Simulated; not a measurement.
# CH7NO3Zr: single points with varied inputs, part 2 of 2

Gaussian basis; the settings change from run to run. The steps go on from the part before.

**7. PBE0-DH/STO-3G**

Options: the search for lower states set to light.

in.yaml reads:

```yaml
crystal:
  periodic: [false, false, false]
  atoms:
    - {symbol: C, position_ang: [-1.999205, 1.330640, -0.323919]}
    - {symbol: O, position_ang: [-0.717442, 0.831896, -0.155188]}
    - {symbol: Zr, position_ang: [0.862148, -0.239483, 0.102073]}
    - {symbol: N, position_ang: [0.367427, -2.216215, 0.279024]}
    - {symbol: O, position_ang: [1.979349, -0.072477, -1.470884]}
    - {symbol: O, position_ang: [1.695951, 0.289146, 1.768174]}
    - {symbol: H, position_ang: [-2.474689, 0.899331, -1.212537]}
    - {symbol: H, position_ang: [-1.975967, 2.419770, -0.445749]}
    - {symbol: H, position_ang: [-2.628130, 1.099028, 0.543595]}
    - {symbol: H, position_ang: [0.302815, -2.877289, -0.482254]}
    - {symbol: H, position_ang: [0.159195, -2.696156, 1.143332]}
    - {symbol: H, position_ang: [2.423134, 0.355469, -2.196269]}
    - {symbol: H, position_ang: [2.005413, 0.876350, 2.450622]}
basis:
  gaussian: {orbitals: STO-3G}
hamiltonian: {xc: {name: PBE0-DH}}
scf: {lower_state_search: light}
```

Launch:

```
dft run in.yaml --threads 2 --pin off --events-out ev --progress --plain --max-ram 22528MiB --backend cpu
```

Log:

```text
Functional definition: PBE0-DH
  name "PBE0-DH"
  cite "Brémond & Adamo, J. Chem. Phys. 135, 024106 (2011) doi:10.1063/1.3604569"
  cite "Perdew, Burke & Ernzerhof, Phys. Rev. Lett. 77, 3865 (1996) doi:10.1103/PhysRevLett.77.3865"
  parameter a = 1/2
  parameter c = 1/8
  exchange = (1 - a)*pbe_x + a*exact_x
  correlation = (1 - c)*pbe_c + c*(mp2_os + mp2_ss)
782 factors; integrals over basis functions are off by at most 1.0e-4 eV
mean field evaluation 1: about -104020.7256 eV, gradient 3.0e1 eV
mean field evaluation 2: about -104020.7267 eV, gradient 3.0e1 eV
mean field evaluation 4: about -104023.4565 eV, gradient 4.3e0 eV
mean field evaluation 8: about -104023.5147 eV, gradient 6.9e-2 eV
mean field evaluation 16: about -104023.5147 eV, gradient 3.5e-6 eV
mean field -104023.51468789 eV, -3822.7936551092 hartree, gradient 3.5e-6 eV, S^2 0.000000; 0 other end points of the search recorded, 0 dependent functions left out
19 core orbitals not correlated: weight in the atoms' cores, before any rotation towards them, 0.999 or more for the frozen orbitals, at most 0.000 for the correlated occupied ones
reference -104023.51470537 eV, -3822.7936557518 hartree; 23, 23 occupied and 17, 17 virtual orbitals, 782 factors
second order -13.09715909 eV of doubles, -0.00000000 eV of singles
Total energy: -104025.15185026 eV, -3822.8538197166 hartree
```

It took 2.9 s on 2 threads of AMD EPYC 7R13, shared host.

**8. r2SCAN0/def2-mTZVPP**

Options: the search for lower states set to off.

Edit in.yaml of step 7 so:

```diff
@@ -17,4 +17,5 @@
 basis:
-  gaussian: {orbitals: STO-3G}
-hamiltonian: {xc: {name: PBE0-DH}}
-scf: {lower_state_search: light}
+  gaussian: {orbitals: def2-mTZVPP}
+hamiltonian: {xc: {name: r2SCAN0}}
+scf: {lower_state_search: off}
+output: {forces: true}
```

Launched as before.

Log:

```text
Functional definition: r2SCAN0
  name "r2SCAN0"
  cite "Bursch, Neugebauer, Ehlert & Grimme, J. Chem. Phys. 156, 134105 (2022) doi:10.1063/5.0086040"
  cite "Furness, Kaplan, Ning, Perdew & Sun, J. Phys. Chem. Lett. 11, 8208 (2020) doi:10.1021/acs.jpclett.0c02405"
  cite "Furness, Kaplan, Ning, Perdew & Sun, J. Phys. Chem. Lett. 11, 9248 (2020) doi:10.1021/acs.jpclett.0c03077"
  parent r2scan
  parameter a = 0.25
  parameter k0 = 0.174
  parameter k1 = 0.065
  parameter a1 = 4.9479
  exchange = (1 - a)*r2scan_x(k0 = k0, k1 = k1, a1 = a1) + a*exact_x
  correlation = r2scan_c
these checks for a lower state are left out or cut short: stability, starts, cluster_reference, orbital_swaps, neighbouring_geometries, increment
1581 factors; their error is unknown
mean field evaluation 1: about -10046.3980 eV, gradient 1.1e2 eV
mean field evaluation 2: about -10002.7512 eV, gradient 1.8e2 eV
mean field evaluation 4: about -10065.5341 eV, gradient 6.9e0 eV
mean field evaluation 8: about -10065.6375 eV, gradient 2.9e-1 eV
mean field evaluation 16: about -10065.6724 eV, gradient 1.1e-4 eV
mean field -10065.67239161 eV, -369.9066376339 hartree, gradient 7.8e-6 eV, S^2 0.000000; 0 other end points of the search recorded, 0 dependent functions left out
the calculation of the forces begins
reference -10065.67241468 eV, -369.9066384816 hartree; 28, 28 occupied and 155, 155 virtual orbitals, 1581 factors
Total energy: -10065.67241468 eV, -369.9066384816 hartree
Atom 0 at    -1.999205     1.330640    -0.323919 Å, force    -0.130546    -0.000106    -0.011652 eV/Å
Atom 1 at    -0.717442     0.831896    -0.155188 Å, force    -0.239292     0.236346    -0.047231 eV/Å
Atom 2 at     0.862148    -0.239483     0.102073 Å, force    -0.060463    -0.067178     0.003442 eV/Å
Atom 3 at     0.367427    -2.216215     0.279024 Å, force    -0.055076    -0.290124     0.027463 eV/Å
Atom 4 at     1.979349    -0.072477    -1.470884 Å, force     0.282276     0.013791    -0.390808 eV/Å
Atom 5 at     1.695951     0.289146     1.768174 Å, force     0.211362     0.104475     0.419882 eV/Å
Atom 6 at    -2.474689     0.899331    -1.212537 Å, force     0.070358     0.053662     0.114936 eV/Å
Atom 7 at    -1.975967     2.419770    -0.445749 Å, force     0.008492    -0.144272     0.017151 eV/Å
Atom 8 at    -2.628130     1.099028     0.543595 Å, force     0.090172     0.028113    -0.110306 eV/Å
Atom 9 at     0.302815    -2.877289    -0.482254 Å, force     0.008629     0.105874     0.132121 eV/Å
Atom 10 at     0.159195    -2.696156     1.143332 Å, force     0.033339     0.074789    -0.148550 eV/Å
Atom 11 at     2.423134     0.355469    -2.196269 Å, force    -0.126439    -0.036515     0.183692 eV/Å
Atom 12 at     2.005413     0.876350     2.450622 Å, force    -0.092812    -0.078856    -0.190140 eV/Å
Dipole moment:    -0.089092     0.178534    -0.026674 e Å
Checks for a lower state left out: stability, starts, cluster_reference, orbital_swaps, neighbouring_geometries, increment
```

It took 8.5 s on 2 threads of AMD EPYC 7R13, shared host.

Largest force 0.482 eV/Å, dipole 0.97 D.

**9. B2PLYP/def2-TZVPP**

This run has density fitting with def2-universal-jkfit.

Edit in.yaml of step 8 so:

```diff
@@ -17,5 +17,3 @@
 basis:
-  gaussian: {orbitals: def2-mTZVPP}
-hamiltonian: {xc: {name: r2SCAN0}}
-scf: {lower_state_search: off}
-output: {forces: true}
+  gaussian: {orbitals: def2-TZVPP, fitting: {mean_field: def2-universal-jkfit}}
+hamiltonian: {xc: {name: B2PLYP}}
```

Launch:

```
dft run in.yaml --threads 2 --pin off --events-out ev --progress --plain --max-ram 22528MiB --backend cuda --devices 0, --max-vram 18GiB
```

Log:

```text
Functional definition: B2PLYP
  name "B2PLYP"
  cite "Grimme, J. Chem. Phys. 124, 034108 (2006) doi:10.1063/1.2148954"
  cite "Becke, Phys. Rev. A 38, 3098 (1988) doi:10.1103/PhysRevA.38.3098"
  cite "Lee, Yang & Parr, Phys. Rev. B 37, 785 (1988) doi:10.1103/PhysRevB.37.785"
  parameter a = 0.53
  parameter c = 0.27
  exchange = (1 - a)*b88_x + a*exact_x
  correlation = (1 - c)*lyp_c + c*(mp2_os + mp2_ss)
764 factors; integrals over basis functions are off by at most 9.5e-1 eV
mean field evaluation 1: about -10034.4772 eV, gradient 1.0e2 eV
mean field evaluation 2: about -10034.4776 eV, gradient 1.0e2 eV
mean field evaluation 4: about -10051.2849 eV, gradient 1.2e1 eV
mean field evaluation 8: about -10051.6025 eV, gradient 1.9e-1 eV
mean field evaluation 16: about -10051.6027 eV, gradient 1.4e-4 eV
mean field -10051.60265744 eV, -369.3895844399 hartree, gradient 3.5e-6 eV, S^2 0.000000; 0 other end points of the search recorded, 0 dependent functions left out
5 core orbitals not correlated: weight in the atoms' cores, before any rotation towards them, 1.000 or more for the frozen orbitals, at most 0.000 for the correlated occupied ones
reference -10051.60289039 eV, -369.3895930007 hartree; 23, 23 occupied and 281, 281 virtual orbitals, 764 factors
second order -48.42325004 eV of doubles, -0.00000000 eV of singles
Total energy: -10064.67716790 eV, -369.8700638371 hartree
```

Wall time 7 s (1 × H100 (card shared with other runs) with 2 threads of AMD EPYC 7R13, shared host); peak host memory 1.1 GiB.

**10. PBE-QIDH/cc-pVTZ-DK**

Set apart from the defaults: a point charge of 1.00 e beside it, high accuracy.

Edit in.yaml of step 9 so:

```diff
@@ -17,3 +17,4 @@
 basis:
-  gaussian: {orbitals: def2-TZVPP, fitting: {mean_field: def2-universal-jkfit}}
-hamiltonian: {xc: {name: B2PLYP}}
+  gaussian: {orbitals: cc-pVTZ-DK, point_charges: [{charge: 1.00, position_ang: [7.103, -0.895, -0.392]}]}
+hamiltonian: {xc: {name: PBE-QIDH}}
+accuracy: high
```

The command is unchanged.

Log:

```text
Functional definition: PBE-QIDH
  name "PBE-QIDH"
  cite "Brémond, Sancho-García, Pérez-Jiménez & Adamo, J. Chem. Phys. 141, 031101 (2014) doi:10.1063/1.4890314"
  cite "Perdew, Burke & Ernzerhof, Phys. Rev. Lett. 77, 3865 (1996) doi:10.1103/PhysRevLett.77.3865"
  parameter a = 3^(-1/3)
  parameter c = 1/3
  exchange = (1 - a)*pbe_x + a*exact_x
  correlation = (1 - c)*pbe_c + c*(mp2_os + mp2_ss)
5747 factors; integrals over basis functions are off by at most 2.0e-8 eV
mean field evaluation 1: about -106655.2773 eV, gradient 8.7e1 eV
mean field evaluation 2: about -106655.3857 eV, gradient 8.7e1 eV
mean field evaluation 4: about -106667.8737 eV, gradient 7.7e0 eV
mean field evaluation 8: about -106667.9985 eV, gradient 8.5e-1 eV
mean field evaluation 16: about -106667.9998 eV, gradient 3.2e-4 eV
mean field -106667.99983263 eV, -3919.9766916819 hartree, gradient 3.2e-8 eV, S^2 0.000000; 0 other end points of the search recorded, 0 dependent functions left out
19 core orbitals not correlated: weight in the atoms' cores, before any rotation towards them, 1.000 or more for the frozen orbitals, at most 0.000 for the correlated occupied ones
reference -106667.99983504 eV, -3919.9766917708 hartree; 23, 23 occupied and 283, 283 virtual orbitals, 5747 factors
second order -45.30625818 eV of doubles, -0.00000000 eV of singles
Total energy: -106683.10192110 eV, -3920.5316831969 hartree
Relativity: scalar
```

It took 35 s on 1 × H100 (card shared with other runs) with 2 threads of AMD EPYC 7R13, shared host; peak host memory 3.2 GiB.

**11. The runs in one table**

```csv
level,charge,multiplicity,geometry,functions,energy (eV),time
BLYP/STO-3G,0,3,relaxed,59,-104031.262,29 s
LC-wPBE/def2-SVP,0,1,scaled,136,-10056.556,6 s
wPBEh/def2-TZVP,0,1,relaxed,237,-10063.465,8 s
CCSD(T)/def2-TZVP,0,1,relaxed,237,-10053.518,8.6 s
rPW86-PBE/def2-mTZVPP,0,3,relaxed,183,-10087.029,3.4 min
PBE0-DH/STO-3G,0,1,relaxed,59,-104025.152,2.9 s
r2SCAN0/def2-mTZVPP,0,1,relaxed,183,-10065.672,8.5 s
B2PLYP/def2-TZVPP,0,1,relaxed,309,-10064.677,7 s
PBE-QIDH/cc-pVTZ-DK,0,1,"relaxed, point charge",325,-106683.102,35 s
```

**12. Summary of results**

This closing draws on all 2 parts.

| quantity | value |
| --- | --- |
| runs | 9 |
| quickest | PBE0-DH/STO-3G, 2.9 s |
| slowest | rPW86-PBE/def2-mTZVPP, 3.4 min |
| spread of total energies, same state and geometry | 93971.6 eV |

In words: rPW86-PBE/def2-mTZVPP took 72 times as long as PBE0-DH/STO-3G. The jobs differ in tasks and options as well as level. The totals spread over 93972 eV; they can't be compared across methods or bases. At the PBE0-D4/def2-TZVP geometry and in the same state, runs without warnings or point charges leave forces up to 0.48 eV/Å (r2SCAN0/def2-mTZVPP).
